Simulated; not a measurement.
# C₃H₄F₄O: one molecule under many settings

How do the results and run time of C₃H₄F₄O respond when the settings are drawn wide?

The runs use an electronic-structure code, Gaussian basis; the settings change from run to run.

## 1. The molecule

An earlier PBE0-D4 in a triple-zeta def2 set relaxation fixed the geometry.

SMILES `OCC(F)(F)C(F)F`, 12 atoms, charge 0, spin multiplicity 1.

Atoms are counted from 1 here; the program's logs count them from 0.

Bond lengths: O1–C2 1.401 Å, O1–H9 0.962 Å, C2–C3 1.515 Å, C2–H10 1.097 Å, C2–H11 1.090 Å, C3–F4 1.348 Å, C3–F5 1.362 Å, C3–C6 1.530 Å, C6–F7 1.351 Å, C6–F8 1.345 Å, C6–H12 1.093 Å. Angles: C2–O1–H9 108.5°, O1–C2–C3 111.4°, O1–C2–H10 113.0°, O1–C2–H11 107.8°, C3–C2–H10 107.2°, C3–C2–H11 108.8°, H10–C2–H11 108.5°, C2–C3–F4 109.5°, C2–C3–F5 108.9°, C2–C3–C6 113.9°, F4–C3–F5 107.7°, F4–C3–C6 109.5°, F5–C3–C6 107.0°, C3–C6–F7 108.7°, C3–C6–F8 109.8°, C3–C6–H12 111.2°, F7–C6–F8 108.4°, F7–C6–H12 109.2° and more.

## 2. wB97M-V/cc-pVTZ-DK

Contents of in.yaml:

```yaml
crystal:
  periodic: [false, false, false]
  atoms:
    - {symbol: O, position_ang: [0.219775, 1.743393, -0.682621]}
    - {symbol: C, position_ang: [0.950085, 0.567733, -0.464877]}
    - {symbol: C, position_ang: [0.229889, -0.361342, 0.491361]}
    - {symbol: F, position_ang: [0.993913, -1.447053, 0.725651]}
    - {symbol: F, position_ang: [0.046895, 0.281305, 1.678675]}
    - {symbol: C, position_ang: [-1.151019, -0.804376, 0.004653]}
    - {symbol: F, position_ang: [-1.007236, -1.468263, -1.162841]}
    - {symbol: F, position_ang: [-1.703845, -1.639126, 0.902309]}
    - {symbol: H, position_ang: [0.219151, 2.256348, 0.130705]}
    - {symbol: H, position_ang: [1.947371, 0.752838, -0.047815]}
    - {symbol: H, position_ang: [1.064209, 0.064335, -1.425403]}
    - {symbol: H, position_ang: [-1.809189, 0.054207, -0.149808]}
basis:
  gaussian: {orbitals: cc-pVTZ-DK}
hamiltonian: {xc: {name: wB97M-V}}
```

On the command line:

```sh
> dft run in.yaml --threads 2 --pin off --events-out ev --progress --plain --max-ram 22528MiB --backend cuda --devices 0, --max-vram 18GiB
```

What it wrote, shortened:

```text
Functional definition: wB97M-V
  name "wB97M-V"
  cite "Mardirossian & Head-Gordon, J. Chem. Phys. 144, 214110 (2016) doi:10.1063/1.4952647"
  cite "Becke, J. Chem. Phys. 107, 8554 (1997) doi:10.1063/1.475007"
  cite "Vydrov & Van Voorhis, J. Chem. Phys. 133, 244103 (2010) doi:10.1063/1.3521275"
  # Of w^i u^j: cxij and so on, Table III.
[...]
  gx(w, u) = 1 - cx + cx01*u + cx10*w
  gss(w, u) = css00 + css04*u^4 + css10*w + css20*w^2 + css43*w^4*u^3
  gos(w, u) = cos00 + cos10*w + (cos20 + cos21*u)*w^2 + (cos60 + cos61*u)*w^6
[...]
      + integral(e_c_pw_mod_opposite_spin*gos(b97_w_opposite, b97_u_opposite)) + vv10(b, c)
1486 factors; their error is unknown
336 factors; integrals over basis functions are off by at most 5.7e-6 eV
[...]
mean field -16104.32724831 eV, -591.8231104702 hartree, gradient 4.2e-5 eV, S^2 0.000000; 0 other end points of the search recorded, 0 dependent functions left out
reference -16104.32728438 eV, -591.8231117959 hartree; 33, 33 occupied and 263, 263 virtual orbitals, 1486 factors
Total energy: -16104.32728438 eV, -591.8231117959 hartree
Relativity: scalar
```

Wall time 5.5 s (1 × H100 (card shared with other runs) with 2 threads of AMD EPYC 7R13, shared host); peak host memory 0.95 GiB.

## 3. B2GP-PLYP/cc-pVTZ-DK

This run has density fitting with def2-universal-jkfit, relativity set to scalar.

Changes to in.yaml since step 2:

```diff
@@ -16,3 +16,4 @@
 basis:
-  gaussian: {orbitals: cc-pVTZ-DK}
-hamiltonian: {xc: {name: wB97M-V}}
+  gaussian: {orbitals: cc-pVTZ-DK, fitting: {mean_field: def2-universal-jkfit}}
+hamiltonian: {xc: {name: B2GP-PLYP}, pseudopotentials: {relativity: scalar}}
+output: {forces: true}
```

Same command.

What it wrote, shortened:

```text
Functional definition: B2GP-PLYP
  name "B2GP-PLYP"
  cite "Karton, Tarnopolsky, Lamère, Schatz & Martin, J. Phys. Chem. A 112, 12868 (2008) doi:10.1021/jp801805p"
  cite "Becke, Phys. Rev. A 38, 3098 (1988) doi:10.1103/PhysRevA.38.3098"
  cite "Lee, Yang & Parr, Phys. Rev. B 37, 785 (1988) doi:10.1103/PhysRevB.37.785"
[...]
682 factors; integrals over basis functions are off by at most 9.2e-1 eV
[...]
mean field -16077.28416847 eV, -590.8292956168 hartree, gradient 3.6e-6 eV, S^2 0.000000; 0 other end points of the search recorded, 0 dependent functions left out
8 core orbitals not correlated: weight in the atoms' cores, before any rotation towards them, 1.000 or more for the frozen orbitals, at most 0.000 for the correlated occupied ones
reference -16077.28426558 eV, -590.8292991854 hartree; 25, 25 occupied and 263, 263 virtual orbitals, 682 factors
[...]
Atom 2 at     0.229889    -0.361342     0.491361 Å, force    -0.123484     0.021815    -0.141299 eV/Å
Atom 3 at     0.993913    -1.447053     0.725651 Å, force     0.049244    -0.075893     0.002581 eV/Å
Atom 4 at     0.046895     0.281305     1.678675 Å, force    -0.014638     0.046676     0.061346 eV/Å
Atom 5 at    -1.151019    -0.804376     0.004653 Å, force    -0.069655     0.343299     0.017182 eV/Å
Atom 6 at    -1.007236    -1.468263    -1.162841 Å, force     0.026602    -0.049367    -0.071476 eV/Å
Atom 7 at    -1.703845    -1.639126     0.902309 Å, force    -0.011178    -0.050121     0.056979 eV/Å
Atom 8 at     0.219151     2.256348     0.130705 Å, force     0.008236    -0.074229    -0.098274 eV/Å
Atom 9 at     1.947371     0.752838    -0.047815 Å, force    -0.188561    -0.034028    -0.070433 eV/Å
Atom 10 at     1.064209     0.064335    -1.425403 Å, force    -0.032699     0.099485     0.173479 eV/Å
Atom 11 at    -1.809189     0.054207    -0.149808 Å, force     0.154764    -0.199770     0.036719 eV/Å
Dipole moment:     0.144608     0.443756    -0.026604 e Å
```

It took 6 s on 1 × H100 (card shared with other runs) with 2 threads of AMD EPYC 7R13, shared host; peak host memory 1.2 GiB.

Largest force 0.414 eV/Å, dipole 2.25 D.

## 4. RPBE/def2-mTZVPP

Set apart from the defaults: coordinates scaled by 1.05, D4 dispersion, the search for lower states set to off.

Contents of in.yaml:

```yaml
crystal:
  periodic: [false, false, false]
  atoms:
    - {symbol: O, position_ang: [0.230764, 1.830563, -0.716753]}
    - {symbol: C, position_ang: [0.997589, 0.596120, -0.488120]}
    - {symbol: C, position_ang: [0.241384, -0.379409, 0.515929]}
    - {symbol: F, position_ang: [1.043609, -1.519406, 0.761934]}
    - {symbol: F, position_ang: [0.049240, 0.295370, 1.762608]}
    - {symbol: C, position_ang: [-1.208570, -0.844595, 0.004885]}
    - {symbol: F, position_ang: [-1.057597, -1.541676, -1.220983]}
    - {symbol: F, position_ang: [-1.789037, -1.721082, 0.947425]}
    - {symbol: H, position_ang: [0.230109, 2.369166, 0.137240]}
    - {symbol: H, position_ang: [2.044739, 0.790479, -0.050206]}
    - {symbol: H, position_ang: [1.117419, 0.067552, -1.496673]}
    - {symbol: H, position_ang: [-1.899648, 0.056917, -0.157298]}
basis:
  gaussian: {orbitals: def2-mTZVPP}
hamiltonian: {xc: {name: RPBE}, dispersion: d4}
scf: {lower_state_search: off}
output: {forces: true}
```

On the command line:

```sh
> dft run in.yaml --threads 2 --pin off --events-out ev --progress --plain --max-ram 22528MiB --backend cpu
```

What it wrote, shortened:

```text
Functional definition: RPBE
  name "RPBE"
  cite "Hammer, Hansen & Nørskov, Phys. Rev. B 59, 7413 (1999) doi:10.1103/PhysRevB.59.7413"
  cite "Perdew, Burke & Ernzerhof, Phys. Rev. Lett. 77, 3865 (1996) doi:10.1103/PhysRevLett.77.3865"
[...]
1543 factors; their error is unknown
[...]
mean field -16095.24067480 eV, -591.4891850530 hartree, gradient 6.6e-6 eV, S^2 0.000000; 0 other end points of the search recorded, 0 dependent functions left out
[...]
reference -16095.24070189 eV, -591.4891860485 hartree; 33, 33 occupied and 164, 164 virtual orbitals, 1543 factors
Total energy: -16096.10493486 eV, -591.5209460243 hartree
Atom 0 at     0.230764     1.830563    -0.716753 Å, force     0.559686    -0.375426     1.236145 eV/Å
Atom 1 at     0.997589     0.596120    -0.488120 Å, force     0.190639    -0.119646     0.195211 eV/Å
[...]
Atom 4 at     0.049240     0.295370     1.762608 Å, force     0.172588    -0.660353    -1.215536 eV/Å
Atom 5 at    -1.208570    -0.844595     0.004885 Å, force    -0.053419     0.056478     0.117328 eV/Å
Atom 6 at    -1.057597    -1.541676    -1.220983 Å, force    -0.108434     0.691751     1.252456 eV/Å
Atom 7 at    -1.789037    -1.721082     0.947425 Å, force     0.621270     0.889974    -1.009566 eV/Å
Atom 8 at     0.230109     2.369166     0.137240 Å, force     0.126991    -0.971572    -1.166748 eV/Å
Atom 9 at     2.044739     0.790479    -0.050206 Å, force    -1.243368    -0.178802    -0.466684 eV/Å
Atom 10 at     1.117419     0.067552    -1.496673 Å, force    -0.265652     0.683709     1.171608 eV/Å
Atom 11 at    -1.899648     0.056917    -0.157298 Å, force     0.785382    -1.126639     0.164123 eV/Å
Dipole moment:     0.153537     0.471036    -0.057147 e Å
Checks for a lower state left out: stability, starts, cluster_reference, orbital_swaps, neighbouring_geometries, increment
```

Run time: 4 s. Hardware: 2 threads of AMD EPYC 7R13, shared host; peak memory 0.53 GiB.

Largest force 1.524 eV/Å, dipole 2.40 D.

## 5. r2SCAN0/ANO-RCC-VTZP

Set apart from the defaults: D4 dispersion.

Contents of in.yaml:

```yaml
crystal:
  periodic: [false, false, false]
  atoms:
    - {symbol: O, position_ang: [0.219775, 1.743393, -0.682621]}
    - {symbol: C, position_ang: [0.950085, 0.567733, -0.464877]}
    - {symbol: C, position_ang: [0.229889, -0.361342, 0.491361]}
    - {symbol: F, position_ang: [0.993913, -1.447053, 0.725651]}
    - {symbol: F, position_ang: [0.046895, 0.281305, 1.678675]}
    - {symbol: C, position_ang: [-1.151019, -0.804376, 0.004653]}
    - {symbol: F, position_ang: [-1.007236, -1.468263, -1.162841]}
    - {symbol: F, position_ang: [-1.703845, -1.639126, 0.902309]}
    - {symbol: H, position_ang: [0.219151, 2.256348, 0.130705]}
    - {symbol: H, position_ang: [1.947371, 0.752838, -0.047815]}
    - {symbol: H, position_ang: [1.064209, 0.064335, -1.425403]}
    - {symbol: H, position_ang: [-1.809189, 0.054207, -0.149808]}
basis:
  gaussian: {orbitals: ANO-RCC-VTZP}
hamiltonian: {xc: {name: r2SCAN0}, dispersion: d4}
output: {forces: true}
```

On the command line:

```sh
> dft run in.yaml --threads 2 --pin off --events-out ev --progress --plain --max-ram 22528MiB --backend cuda --devices 0, --max-vram 18GiB
```

What it wrote, shortened:

```text
Functional definition: r2SCAN0
  name "r2SCAN0"
  cite "Bursch, Neugebauer, Ehlert & Grimme, J. Chem. Phys. 156, 134105 (2022) doi:10.1063/5.0086040"
  cite "Furness, Kaplan, Ning, Perdew & Sun, J. Phys. Chem. Lett. 11, 8208 (2020) doi:10.1021/acs.jpclett.0c02405"
  cite "Furness, Kaplan, Ning, Perdew & Sun, J. Phys. Chem. Lett. 11, 9248 (2020) doi:10.1021/acs.jpclett.0c03077"
  parent r2scan
[...]
1977 factors; their error is unknown
[...]
mean field -16101.02640295 eV, -591.7018066406 hartree, gradient 1.8e-5 eV, S^2 0.000000; 0 other end points of the search recorded, 0 dependent functions left out
[...]
reference -16101.02642313 eV, -591.7018073824 hartree; 33, 33 occupied and 263, 263 virtual orbitals, 1977 factors
Total energy: -16101.09506445 eV, -591.7043299042 hartree
Relativity: scalar
[...]
Atom 2 at     0.229889    -0.361342     0.491361 Å, force     0.007313    -0.044982     0.064591 eV/Å
Atom 3 at     0.993913    -1.447053     0.725651 Å, force    -0.181447     0.234856    -0.042620 eV/Å
Atom 4 at     0.046895     0.281305     1.678675 Å, force     0.029281    -0.150808    -0.244524 eV/Å
Atom 5 at    -1.151019    -0.804376     0.004653 Å, force    -0.068434     0.006403    -0.006054 eV/Å
Atom 6 at    -1.007236    -1.468263    -1.162841 Å, force    -0.005078     0.112722     0.276900 eV/Å
Atom 7 at    -1.703845    -1.639126     0.902309 Å, force     0.162230     0.159515    -0.203621 eV/Å
Atom 8 at     0.219151     2.256348     0.130705 Å, force    -0.001121    -0.174502    -0.291951 eV/Å
Atom 9 at     1.947371     0.752838    -0.047815 Å, force    -0.189801    -0.022726    -0.063656 eV/Å
Atom 10 at     1.064209     0.064335    -1.425403 Å, force    -0.028701     0.087773     0.174483 eV/Å
Atom 11 at    -1.809189     0.054207    -0.149808 Å, force     0.112395    -0.175168     0.029396 eV/Å
Dipole moment:     0.151120     0.460292    -0.040853 e Å
```

It took 11 s on 1 × H100 (card shared with other runs) with 2 threads of AMD EPYC 7R13, shared host; peak host memory 1.3 GiB.

Largest force 0.359 eV/Å, dipole 2.34 D.

[end of part 1 of 2]
